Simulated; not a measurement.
# Nudged elastic band run: SiW₈C₈F₄

Input:

```yaml
crystal:
  lattice:
    - [5.79758, 0.0, 0.0]
    - [-2.89879, 5.020852, 0.0]
    - [0.0, 0.0, 17.25328]
  atoms:
    - { symbol: W, position: [0.0, 0.0, 0.05796] }
    - { symbol: C, position: [0.33334802, 0.16667042, 0.13295292] }
    - { symbol: W, position: [-1.149e-05, -1.352e-05, 0.22132496] }
    - { symbol: C, position: [0.33329651, 0.16664917, 0.2842254] }
    - { symbol: W, position: [0.0, 0.5, 0.05796] }
    - { symbol: C, position: [0.33333117, 0.66666305, 0.13298718] }
    - { symbol: W, position: [0.00020397, 0.50009429, 0.22124951] }
    - { symbol: C, position: [0.3333143, 0.66664608, 0.28447387] }
    - { symbol: W, position: [0.5, 0.0, 0.05796] }
    - { symbol: C, position: [0.83332926, 0.16667932, 0.13295284] }
    - { symbol: W, position: [0.49988025, -0.00022716, 0.22124839] }
    - { symbol: C, position: [0.83331343, 0.16662315, 0.28422557] }
    - { symbol: W, position: [0.5, 0.5, 0.05796] }
    - { symbol: C, position: [0.83331797, 0.66664614, 0.13295184] }
    - { symbol: W, position: [0.49988246, 0.50009569, 0.22124989] }
    - { symbol: C, position: [0.83334147, 0.66667169, 0.28422526] }
    - { symbol: Si, position: [0.33277254, 0.66614121, 0.46300403] }
    - { symbol: F, position: [0.62805168, 0.80967074, 0.43503734] }
    - { symbol: F, position: [0.18958864, 0.81822909, 0.43502187] }
    - { symbol: F, position: [0.18095074, 0.37099399, 0.43492078] }
    - { symbol: F, position: [0.33245038, 0.66558515, 0.55354289] }
basis:
  ecutwfc: 420.0
kpoints:
  mp_grid: { grid: [4, 4, 1] }
hamiltonian:
  xc: lda
  pseudopotentials: { kind: paw, paw: { folder: soft_1 } }
scf:
  occupations: { method: fermi_dirac, width: 0.1 }
  lower_state_search: "off"
neb:
  images: 7
  f_tol: 0.03
  initial_path: idpp
  max_iterations: 20
  constraints: [{ sites: [0, 4, 8, 12] }]
  final_atoms:
    - { symbol: W, position: [0.0, 0.0, 0.05795999] }
    - { symbol: C, position: [0.33302619, 0.16649311, 0.13439907] }
    - { symbol: W, position: [-0.00110549, -0.00058295, 0.22123235] }
    - { symbol: C, position: [0.34521502, 0.17261319, 0.29140993] }
    - { symbol: W, position: [-2.0e-08, 0.49999996, 0.05795999] }
    - { symbol: C, position: [0.33047206, 0.66523181, 0.13330009] }
    - { symbol: W, position: [-0.00256248, 0.49871171, 0.22060666] }
    - { symbol: C, position: [0.32927976, 0.66453166, 0.2921655] }
    - { symbol: W, position: [0.5, 0.0, 0.05795999] }
    - { symbol: C, position: [0.83395129, 0.16588484, 0.13261654] }
    - { symbol: W, position: [0.49687962, -0.00570687, 0.21937349] }
    - { symbol: C, position: [0.82432241, 0.15985183, 0.28352027] }
    - { symbol: W, position: [0.49999998, 0.49999996, 0.05795999] }
    - { symbol: C, position: [0.83396672, 0.66806731, 0.13260945] }
    - { symbol: W, position: [0.49692722, 0.5025358, 0.21933316] }
    - { symbol: C, position: [0.82435503, 0.66440808, 0.28352868] }
    - { symbol: Si, position: [0.24303088, 0.62031089, 0.39537623] }
    - { symbol: F, position: [0.36844523, 1.1847577, 0.36690707] }
    - { symbol: F, position: [0.07132859, 0.74728804, 0.42184545] }
    - { symbol: F, position: [0.06628629, 0.32129798, 0.42110105] }
    - { symbol: F, position: [0.50485675, 0.74795715, 0.44497196] }
  order_check: false
```

Launched with:

```bash
$ dft run input.yaml --threads 4 --pin off --max-ram 10240MiB --backend cpu --events-out ev --progress --plain --runs-dir out
```

Output, in part (warnings, iteration lines):

```
NEB end point (image 0): max|allowed force component| = 2.129e-2 eV/Å (the criterion of neb.relax_end_points is 1.000e-2)
NEB end point (image 8): max|allowed force component| = 1.146e-2 eV/Å (the criterion of neb.relax_end_points is 1.000e-2)
NEB iter   1: max|band force component| = 6.086e0 eV/Å  barrier→ = 3.5653 eV  barrier← = 4.5716 eV  Δτ_max = 0.2000 Å  (111 SCF iters)
NEB iter   2: max|band force component| = 5.242e0 eV/Å  barrier→ = 2.3526 eV  barrier← = 3.3590 eV  Δτ_max = 0.2000 Å  (64 SCF iters)
NEB iter   3: max|band force component| = 6.699e0 eV/Å  barrier→ = 1.6427 eV  barrier← = 2.6491 eV  Δτ_max = 0.1024 Å  (63 SCF iters)
NEB iter   4: max|band force component| = 2.288e0 eV/Å  barrier→ = 1.3293 eV  barrier← = 2.3357 eV  Δτ_max = 0.2000 Å  (58 SCF iters)
NEB iter   5: max|band force component| = 2.010e0 eV/Å  barrier→ = 1.2353 eV  barrier← = 2.2417 eV  Δτ_max = 0.2000 Å  (59 SCF iters)
NEB iter   6: max|band force component| = 6.935e-1 eV/Å  barrier→ = 1.1337 eV  barrier← = 2.1401 eV  Δτ_max = 0.1980 Å  (56 SCF iters)
NEB iter   7: max|band force component| = 1.342e0 eV/Å  barrier→ = 1.1048 eV  barrier← = 2.1112 eV  Δτ_max = 0.1010 Å  (54 SCF iters)
NEB iter   8: max|band force component| = 4.303e-1 eV/Å  barrier→ = 1.0769 eV  barrier← = 2.0832 eV  CI = image 5  Δτ_max = 0.1998 Å  (51 SCF iters)
NEB iter   9: max|band force component| = 4.044e-1 eV/Å  barrier→ = 1.1069 eV  barrier← = 2.1132 eV  CI = image 5  Δτ_max = 0.1447 Å  (51 SCF iters)
NEB iter  10: max|band force component| = 2.930e-1 eV/Å  barrier→ = 1.0873 eV  barrier← = 2.0936 eV  CI = image 5  Δτ_max = 0.1903 Å  (54 SCF iters)
NEB iter  11: max|band force component| = 4.255e-1 eV/Å  barrier→ = 1.0711 eV  barrier← = 2.0775 eV  CI = image 5  Δτ_max = 0.0877 Å  (52 SCF iters)
NEB iter  12: max|band force component| = 2.131e-1 eV/Å  barrier→ = 1.0742 eV  barrier← = 2.0806 eV  CI = image 5  Δτ_max = 0.0658 Å  (47 SCF iters)
NEB iter  13: max|band force component| = 1.280e-1 eV/Å  barrier→ = 1.0716 eV  barrier← = 2.0780 eV  CI = image 5  Δτ_max = 0.0574 Å  (46 SCF iters)
NEB iter  14: max|band force component| = 7.159e-2 eV/Å  barrier→ = 1.0699 eV  barrier← = 2.0763 eV  CI = image 5  Δτ_max = 0.0502 Å  (47 SCF iters)
NEB iter  15: max|band force component| = 3.405e-2 eV/Å  barrier→ = 1.0689 eV  barrier← = 2.0752 eV  CI = image 5  Δτ_max = 0.0378 Å  (44 SCF iters)
NEB iter  16: max|band force component| = 2.522e-2 eV/Å  barrier→ = 1.0683 eV  barrier← = 2.0747 eV  CI = image 5  Δτ_max = 0.0000 Å  (42 SCF iters)
```

The forces met the threshold. Neighbouring images differ by up to 1.3 eV, so the band resolves the path poorly. The order of the point at the top wasn't checked. Limits of this set-up: coarse k mesh, thin slab, slab without dipole correction, no dispersion correction for a molecule that may bind weakly, PAW files made for another functional, a typed lattice constant that wasn't relaxed here.

Final band (atoms are numbered from 1 in the order of the input):

| image | path coordinate (Å) | energy (eV) | Si17–F18 (Å) | C4–F18 (Å) | C8–Si17 (Å) |
| --- | --- | --- | --- | --- | --- |
| 0 | 0.00 | 0.00 | 1.56 | 4.15 | 3.08 |
| 1 | 0.99 | 0.01 | 1.56 | 3.84 | 3.15 |
| 2 | 1.98 | 0.02 | 1.56 | 3.45 | 3.25 |
| 3 | 2.97 | 0.06 | 1.56 | 2.87 | 3.18 |
| 4 | 3.96 | 0.44 | 1.56 | 2.46 | 2.82 |
| 5 | 4.94 | 1.07 | 1.65 | 2.13 | 2.19 |
| 6 | 5.71 | -0.24 | 2.28 | 1.40 | 1.92 |
| 7 | 6.48 | -0.95 | 2.74 | 1.31 | 1.84 |
| 8 | 7.25 | -1.01 | 3.00 | 1.31 | 1.83 |

Run time: 30 min on 4 threads of Arm Neoverse V1, on a shared host, peak memory 3.3 GiB.
